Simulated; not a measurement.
# LaReN3 (Pm-3m): melt, quench and glass, part 4 of 4

What does a liquid and a glass of the formula of LaReN3 (Pm-3m) look like? Random packing, a short run at 2805 K, a quench and a relaxation.

DFT PBEsol, scalar-relativistic, plane waves, PAW. Earlier steps stand in the parts before.

## Step 15: The glass on a finer mesh

File input.yaml:

```yaml
crystal:
  lattice:
    - [6.0273206494, 0.0, 0.0]
    - [0.0, 6.0273206494, 0.0]
    - [0.0, 0.0, 6.0273206494]
  atoms:
    - { symbol: La, position: [0.3067105319, 0.8855455036, 0.4395023024] }
    - { symbol: La, position: [0.8629173434, 0.8170115186, 1.0030383244] }
    - { symbol: La, position: [0.7262308712, 0.3472906099, 0.5487556808] }
    - { symbol: "N", position: [0.3327878129, 0.4458759731, 0.4860877412] }
    - { symbol: "N", position: [0.0229140689, 0.6069102653, 0.6826157115] }
    - { symbol: "N", position: [0.6963303633, 0.3660330298, 0.953150239] }
    - { symbol: "N", position: [0.9754041865, 0.6285258728, 0.4602803172] }
    - { symbol: "N", position: [0.1657262789, 0.1237424232, 0.1294264344] }
    - { symbol: "N", position: [0.8014552208, 0.4434804447, 0.1334926975] }
    - { symbol: "N", position: [0.2597222145, 0.6778255489, 0.0814562563] }
    - { symbol: "N", position: [0.5144960582, 0.9415785973, 0.7760611958] }
    - { symbol: "N", position: [0.6116270881, 0.0394833516, 0.2348424583] }
    - { symbol: Re, position: [0.4474027893, 0.1344246713, -0.0051035086] }
    - { symbol: Re, position: [0.1363359315, 0.4323033176, 0.2291053823] }
    - { symbol: Re, position: [0.3062291687, 0.4996498856, 0.8038392455] }
basis:
  ecutwfc: 420
kpoints:
  mp_grid: { grid: [2, 2, 2] }
hamiltonian:
  xc: pbesol
scf:
  occupations: { method: gaussian, width: 0.05 }
  n_extra_bands: 105
output:
  forces: true
  stress: true
  eigenvalues: true
  populations: true
  dos: { projected: true, de: 0.05 }
  bader: true
  write_density: true
  write_potential: true
  elf: true
  volumetric_format: npy
```

The run is started by

```
> dft run input.yaml --threads 8 --pin off --max-ram 14336MiB --backend cpu --events-out ev --progress --plain --runs-dir out
```

Log:

```text
Warning: RAYON_NUM_THREADS=8 ignored (pool sized by the plan → 8); use --threads N
La: projections on atomic orbitals take those of the free atom [Kr 4d10] 4f0 5s2 5p6 5d1 6s2, of charge +0.00 (hamiltonian.pseudopotentials.projection_atoms); the dataset's partial waves leave at most 1.9e-5 of an orbital's norm unspanned inside its sphere
scf.n_extra_bands = 105 over 62 filled bands (N_el = 123.0): the run solves 167 bands
Engine: dft, aarch64-unknown-linux-gnu
Pseudopotentials: kind: paw
Pseudopotential: La, paw, valence charge 11, recommended cutoff 420 eV (normal), La.paw
Pseudopotential: N, paw, valence charge 5, recommended cutoff 420 eV (normal), N.paw
Pseudopotential: Re, paw, valence charge 15, recommended cutoff 420 eV (normal), Re.paw
Functional definition: PBEsol
  exchange = pbesol_x
  correlation = pbesol_c
Crystal: 15 atoms, lattice volume = 218.964 Å³
Basis set: ecut = 420 eV, 4337 PW (Γ), exchange–correlation on 90×90×90 points (8 copies of the dense FFT grid, shifted against one another)
Bands: 167, of which v1, the nominal top of the filled ones, is band 62 counted from 1 (61 counted from 0)
Symmetry: 1 space group operations
Space group: P1 (ITA 1), of the structure as read, at distance tolerance 6.0e-5 Å
k-points: 8
Non-local potential: La, projectors of the file, l = 0: 3, l = 1: 2, l = 2: 2, l = 3: 3
Non-local potential: N, projectors of the file, l = 0: 2, l = 1: 2, l = 2: 1
Non-local potential: Re, projectors of the file, l = 0: 3, l = 1: 2, l = 2: 2, l = 3: 1
PAW form: soft (Blöchl's): semilocal exchange-correlation on the pseudo side does not see the compensation charge
PAW frozen core: La, regenerated for the run's functional, and the local potential with it (the file was generated under x = pbe(κ = 0.804, μ = 0.2195149727645171), c = pbe(β = 0.06672455060314922))
PAW frozen core: N, regenerated for the run's functional, and the local potential with it (the file was generated under x = pbe(κ = 0.804, μ = 0.2195149727645171), c = pbe(β = 0.06672455060314922))
PAW frozen core: Re, regenerated for the run's functional, and the local potential with it (the file was generated under x = pbe(κ = 0.804, μ = 0.2195149727645171), c = pbe(β = 0.06672455060314922))
PAW one-centre angular grid: La, 590 points (default); XC on 64 Gauss nodes
PAW one-centre angular grid: N, 110 points (default); XC on 64 Gauss nodes
PAW one-centre angular grid: Re, 590 points (default); XC on 64 Gauss nodes
Initial density: superposition of atomic densities (neutral atoms: chi_scale 0, normalization atom), corrected by the library's trained network
Initial wavefunctions: pseudopotential atomic-orbital guess
Functional: x = pbesol(κ = 0.804, μ = 0.12345679012345678), c = pbesol(β = 0.046)
SCF iter   1: F=—  HF=-54108.452311 eV  |F-HF|=—  |Δ(HF+E_count)|=         —  Δρ=1.99e-2  dr2=1.33e0  ethr=1.77e-3  ⟨swp⟩=5.0  Hψ=5157  notcnv=0  defer=513
preconditioner: auto → LDOS  [metal: Δε(μ)=0.029 eV  Ē_g=19.045 eV  σ=0.050 eV  W_gap=0.30  n_scr=56 (ndim 8)  ℏωp=24.2 eV  f_vac=0.036  D(μ)=11.51/eV (n_scr^D=92)  β→1.0]
SCF iter   2: F=—  HF=-54108.310707 eV  |F-HF|=—  |Δ(HF+E_count)|=   1.42e-1  Δρ=1.07e-2  dr2=1.76e-1  ethr=1.08e-3  ⟨swp⟩=2.0  Hψ=1597  notcnv=0  defer=788
SCF iter   3: F=—  HF=-54108.287557 eV  |F-HF|=—  |Δ(HF+E_count)|=   2.32e-2  Δρ=5.47e-3  dr2=1.27e-1  ethr=1.43e-4  ⟨swp⟩=2.0  Hψ=1080  notcnv=0  defer=788
SCF iter   4: F=—  HF=-54108.272711 eV  |F-HF|=—  |Δ(HF+E_count)|=   1.48e-2  Δρ=2.32e-3  dr2=1.68e-2  ethr=1.03e-4  ⟨swp⟩=2.0  Hψ=630  notcnv=0  defer=788
SCF iter   5: F=—  HF=-54108.270124 eV  |F-HF|=—  |Δ(HF+E_count)|=   2.59e-3  Δρ=7.59e-4  dr2=3.37e-3  ethr=1.37e-5  ⟨swp⟩=2.0  Hψ=713  notcnv=0  defer=788
SCF iter   6: F=—  HF=-54108.269809 eV  |F-HF|=—  |Δ(HF+E_count)|=   3.15e-4  Δρ=2.54e-4  dr2=2.05e-4  ethr=2.74e-6  ⟨swp⟩=2.0  Hψ=777  notcnv=0  defer=788
SCF iter   7: F=—  HF=-54108.269786 eV  |F-HF|=—  |Δ(HF+E_count)|=   2.26e-5  Δρ=9.88e-5  dr2=3.50e-5  ethr=1.67e-7  ⟨swp⟩=2.1  Hψ=755  notcnv=0  defer=788
SCF iter   8: F=—  HF=-54108.269629 eV  |F-HF|=—  |Δ(HF+E_count)|=   1.57e-4  Δρ=4.34e-5  dr2=7.98e-6  ethr=2.85e-8  ⟨swp⟩=1.0  Hψ=1336  notcnv=0  defer=788
SCF iter   9: F=—  HF=-54108.269628 eV  |F-HF|=—  |Δ(HF+E_count)|=   8.33e-7  Δρ=1.85e-5  dr2=1.77e-6  ethr=6.48e-9  ⟨swp⟩=2.0  Hψ=735  notcnv=0  defer=788
SCF iter  10: F=—  HF=-54108.269628 eV  |F-HF|=—  |Δ(HF+E_count)|=   1.86e-7  Δρ=9.02e-6  dr2=4.53e-7  ethr=1.44e-9  ⟨swp⟩=2.2  Hψ=960  notcnv=0  defer=788
SCF iter  11: F=-54108.269628 eV  HF=-54108.269628 eV  |F-HF|=5.25e-8  |Δ(HF+E_count)|=   4.42e-8  Δρ=3.85e-6  dr2=6.49e-8  ethr=8.13e-11  ⟨swp⟩=15.5  Hψ=11038  notcnv=0
SCF 1 converged in 11 iterations: F = -54108.269628 eV  dr2 = 6.49e-8
SCF converged after 11 iterations
Free energy (F): -54108.269628 eV
Harris-Foulkes:  -54108.269628 eV  (|F-HF|=5.25e-8)
Internal energy: -54108.253196 eV  (E = F + TS)
E sigma→0 (E₀):  -54108.261412 eV
Entropy (-TS):   -0.016432 eV (-1.095 meV/atom)
Fermi energy:    12.696625 eV
--- Per-component energies (eV) ---
  E_band       = -652.519040
  E_kinetic    = 3373.889032
  E_local      = -8262.743279  (includes V_loc(G=0)·N_el)
  E_nonlocal   = 862.769644
  E_hartree    = 3106.141270
  E_xc         = -2151.733969
  E_vxc        = -2033.919361  (∫ρ·V_xc dr)
  E_paw        = -42681.985133  (= ΣΔE_a)
  E_vpaw       = -804.802167  (= ΣTr[D̂ρ^β])
  E_aug_tail   = 0.000593  (compensation charges beyond the density's cutoff)
  E_ewald      = -8356.052556
  E_core_change = 1.461202  (= ΣΔE_core)
  E_smearing   = -0.016432  (= −TS)
  E_closure    = -0.000000  (closes the sum)
  Σ components = -54108.269628   (vs F -54108.269628, Δ=0.00e0)
--- Forces (eV/Å), atoms counted from 1 ---
  atom   1  La    -0.13107152     0.16153876     0.08461187
  atom   2  La     0.12184997     0.03935869     0.28805324
  atom   3  La    -0.94517337    -1.36242751    -0.38553968
  atom   4  N      0.12641122    -0.84738884    -0.34886574
  atom   5  N      0.34128455     0.54892147    -0.35853460
  atom   6  N     -0.19504661     0.23282238     0.49298606
  atom   7  N      0.13246016     0.33719148     0.07598920
  atom   8  N     -0.67000394    -0.71290980     0.28657475
  atom   9  N      0.53547732    -0.05175881     0.05744138
  atom  10  N     -0.10946718    -0.38736603    -0.46983042
  atom  11  N      0.49755979     0.52636218    -0.14553400
  atom  12  N      0.23663101     0.21031897     0.25284253
  atom  13  Re    -0.03188403    -0.18053731    -0.16279058
  atom  14  Re     0.29756405     0.36471260    -0.16401712
  atom  15  Re    -0.20657987     1.12115478     0.49652825
  max |Σ_I F_I| component: 8.48e-5 eV/Å
--- Stress (GPa, compression-positive) ---
        0.560666      -1.555381      -5.161673
       -1.555381       5.727817      -3.654246
       -5.161673      -3.654246      -0.264895
  P = ⅓ Tr σ = 2.0079 GPa (20.079 kbar)
--- Band table (eV; the first three rows and the last of 8) ---
  k-point 0: bands = ["-68.3884", "-68.1851", "-67.2032", "-30.5911", "-30.3927", "-30.3294", "-30.2753", "-30.1457", "-30.0939", "-29.3636", "-29.2143", "-28.8662", "-19.1814", "-19.0001", "-18.9125", "-7.3643", "-6.9705", "-4.3195", "-4.0447", "-3.7173", "-3.5939", "-3.2782", "-3.1082", "-3.0080", "-2.8532", "-2.7345", "-2.1814", "-1.4114", "-1.1622", "-0.2583", "-0.0374", "1.3963", "2.0612", "4.8160", "5.5447", "6.1547", "6.4022", "6.6103", "6.7089", "7.0644", "7.0962", "7.3024", "7.3629", "7.9024", "8.0320", "8.1341", "8.4800", "8.8982", "8.9955", "9.2713", "9.5039", "9.6981", "9.8693", "10.0503", "10.5575", "10.6967", "11.0841", "11.3421", "11.4830", "11.8743", "12.0880", "12.6967", "13.7996", "13.9661", "14.0575", "14.4193", "14.6120", "14.6623", "14.9744", "15.2972", "15.4897", "15.5726", "15.6577", "15.6968", "15.7130", "15.7788", "15.8214", "15.8253", "15.9350", "15.9432", "16.0251", "16.0672", "16.0841", "16.1114", "16.1671", "16.2045", "16.2734", "16.3168", "16.3424", "16.4254", "16.5007", "16.5590", "16.5806", "16.8261", "17.0005", "17.2354", "17.3885", "17.6510", "17.7551", "18.1024", "18.1925", "18.4847", "18.5335", "18.7335", "19.0631", "19.2140", "19.4556", "19.8822", "20.0709", "20.4431", "21.0378", "21.4336", "21.7394", "22.3495", "22.5299", "22.6387", "22.8896", "23.2338", "23.5641", "24.1209", "24.5078", "25.0315", "25.2041", "25.3968", "25.6058", "26.0034", "26.1702", "26.6049", "26.9379", "27.3401", "27.4605", "27.5310", "27.9118", "28.1718", "28.2091", "28.6000", "29.1814", "29.3394", "29.4881", "29.6912", "30.0196", "30.6158", "30.6938", "31.1432", "31.4666", "31.6538", "31.7940", "31.8965", "32.1720", "32.4815", "32.7435", "32.9565", "33.3170", "33.5821", "33.7789", "34.1096", "34.1743", "34.5274", "34.7868", "34.8279", "34.9307", "35.2129", "35.5187", "35.6136", "36.0050", "36.6611", "36.7973"]
[... 3 lines left out ...]
--- Löwdin populations: 15 sites ---
  site symbol       q [e]
     0     La     10.5207
     1     La     10.3693
     2     La     10.5831
     3      N      5.5636
     4      N      5.2928
     5      N      5.3077
     6      N      5.3144
     7      N      5.6021
     8      N      5.2967
     9      N      5.5181
    10      N      5.5468
    11      N      5.5316
    12     Re     13.8019
    13     Re     13.8803
    14     Re     14.3144
  spilling = 0.004526 (of n_electrons = 123.000000)
--- Bader charges: 15 sites ---
  site symbol  charge [e]  shift [e]
     0     La      1.8084     0.0002
     1     La      1.8746     0.0002
     2     La      1.7259     0.0003
     3      N     -1.2833     0.0009
     4      N     -0.8521     0.0008
     5      N     -0.7820     0.0008
     6      N     -0.8532     0.0011
     7      N     -1.3131     0.0015
     8      N     -0.7787     0.0019
     9      N     -1.1990     0.0012
    10      N     -1.2746     0.0019
    11      N     -1.2899     0.0015
    12     Re      1.6955     0.0044
    13     Re      1.6133     0.0012
    14     Re      0.9083     0.0007
  estimated error of the sums over rays = 7.6e-4 e
```

It took 28 s on 8 threads of Arm Neoverse V1, shared host; peak memory 1.4 GiB.

Result: volume 14.598 Å³/atom, pressure 2.01 GPa, a metal on this mesh.

Counts of states by energy window, in eV from the Fermi level:

```
from  to  total  La 4f  N 2p  Re 5d  La 5d
  -7  -6   6.07   0.03  3.48   1.55   0.37
  -6  -5   9.55   0.06  5.55   2.38   0.62
  -5  -4   9.07   0.08  5.10   2.43   0.62
  -4  -3   7.32   0.09  4.46   1.62   0.60
  -3  -2   7.64   0.18  4.93   1.28   0.76
  -2  -1   6.06   0.19  3.25   1.51   0.65
  -1   0   6.30   0.23  2.47   2.45   0.62
   0   1   4.51   0.26  1.40   1.88   0.54
   1   2   8.78   1.19  2.19   2.96   1.59
   2   3  10.66   5.41  1.20   1.81   1.52
   3   4  37.38  30.28  1.89   1.90   2.35
   4   5  11.28   2.84  1.83   1.56   3.84
   5   6   9.61   0.47  1.87   1.42   4.31
```

Density in a lattice plane of the grid's cell (edges 6.03 and 6.03 Å, at 0.432 of the third edge), which holds N and Re.

Values in e/Å³, 12 rows by 12 columns:
```
0.08 0.16 0.47 1.40 1.74 0.59 0.28 0.69 2.21 1.76 0.39 0.09
0.11 0.21 0.91 4.42 5.27 1.66 0.31 0.32 0.67 0.58 0.19 0.09
0.23 0.30 0.73 3.61 4.48 1.45 0.31 0.20 0.29 0.31 0.18 0.16
0.28 0.28 0.34 0.88 1.09 0.53 0.27 0.39 0.93 1.07 0.60 0.26
0.19 0.15 0.25 0.95 1.81 0.91 0.34 0.72 1.62 1.67 1.18 0.35
0.22 0.17 0.37 2.02 3.55 2.00 0.44 0.66 1.54 1.62 1.12 0.38
0.34 0.41 0.62 1.57 2.70 1.22 0.29 0.28 0.75 0.87 0.49 0.30
0.63 2.69 3.26 1.18 0.63 0.30 0.11 0.09 0.19 0.29 0.25 0.26
1.43 6.39 6.84 2.67 0.32 0.11 0.05 0.06 0.27 0.89 0.98 0.54
1.07 5.13 5.97 1.91 0.29 0.09 0.05 0.09 0.59 2.99 3.29 1.21
0.38 0.93 1.24 0.55 0.25 0.13 0.10 0.21 0.86 2.67 2.81 0.94
0.14 0.21 0.35 0.40 0.34 0.22 0.20 0.59 1.93 2.07 0.82 0.26
```
Columns run along the first of these edges and rows up along the second, over one cell in 12 and 12 even steps from the bottom left corner. Atoms in the plane (fractional): N at (0.33, 0.49), N at (0.80, 0.13), Re at (0.14, 0.23).

ELF in the same plane.

Values, 12 rows by 12 columns:
```
0.07 0.30 0.37 0.41 0.47 0.21 0.23 0.77 0.78 0.76 0.43 0.06
0.17 0.23 0.36 0.69 0.68 0.44 0.15 0.43 0.76 0.75 0.28 0.06
0.50 0.39 0.25 0.69 0.71 0.46 0.25 0.14 0.17 0.20 0.11 0.20
0.46 0.44 0.21 0.29 0.27 0.24 0.24 0.36 0.76 0.79 0.57 0.19
0.12 0.09 0.21 0.73 0.82 0.74 0.25 0.61 0.79 0.69 0.75 0.19
0.20 0.11 0.40 0.73 0.21 0.79 0.39 0.56 0.80 0.72 0.72 0.22
0.37 0.22 0.34 0.78 0.71 0.84 0.43 0.28 0.77 0.72 0.35 0.23
0.26 0.59 0.60 0.30 0.55 0.61 0.23 0.06 0.15 0.19 0.14 0.18
0.41 0.64 0.53 0.59 0.17 0.18 0.05 0.07 0.60 0.87 0.77 0.39
0.27 0.72 0.70 0.52 0.21 0.15 0.04 0.09 0.66 0.67 0.48 0.75
0.19 0.33 0.43 0.27 0.30 0.20 0.11 0.24 0.54 0.61 0.49 0.78
0.15 0.28 0.44 0.33 0.25 0.22 0.27 0.69 0.64 0.72 0.53 0.35
```
Columns run along the first of these edges and rows up along the second, over one cell in 12 and 12 even steps from the bottom left corner. Atoms in the plane (fractional): N at (0.33, 0.49), N at (0.80, 0.13), Re at (0.14, 0.23).

Both are smooth fields of the valence electrons: close to the nuclei they are not physical.

Outside the cores ELF peaks at 0.91 beside N, off the lines to its neighbours, 0.7 Å from N; 0.87 in the shell around N, 0.7 Å from N; 0.84 on the N–N line, 0.6 Å from N.

## Step 16: Summary of results

The summary covers parts 1 to 4.

```
                                quantity                                     value
                          liquid: length                         240 steps of 2 fs
liquid: temperature, first and last step                           2618 and 3097 K
        liquid: temperature, second half          mean 2988 K, from 1814 to 5105 K
   liquid: potential energy, second half   -52 meV/atom from this run's first step
                          quench: length                         240 steps of 2 fs
quench: temperature, first and last step                            2618 and 428 K
        quench: temperature, second half           mean 1110 K, from 341 to 2140 K
   quench: potential energy, second half  -405 meV/atom from this run's first step
                      glass over crystal                             +482 meV/atom
            volume of glass over crystal                                     1.210
      gap on the mesh, glass and crystal                none (metal), none (metal)
```

**Reading.** Liquid: Against a set 2805 K the second half averages 2988 K with a spread of 655 K (in equilibrium 15 atoms would scatter by about 591 K, over a far longer run). Over the second half N atoms stand 0.9 Å (root mean square) from where they began, and the farthest move is 1.7 Å. No element travels much more than 1 Å, so the liquid hasn't yet diffused. Quench: The set-point goes from 2805 to 300 K in 480 fs, and the last tenth of the run averages 564 K. Such a rate, of order 10^16 K/s, is far beyond any furnace or quench, and the atoms lag the set-point. The bonding pattern changes, first at 248.0 fs: N6–N9 forms. The glass lies 482 meV/atom above the crystal at +21.0 % in volume. It was relaxed at the zone centre and read on a 2×2×2 mesh, where it is no exact minimum (largest force component 1.36 eV/Å), and it is one small sample. The runs last under a picosecond at the zone centre alone, so the structures keep a memory of the random packing. Spin–orbit coupling is left out.
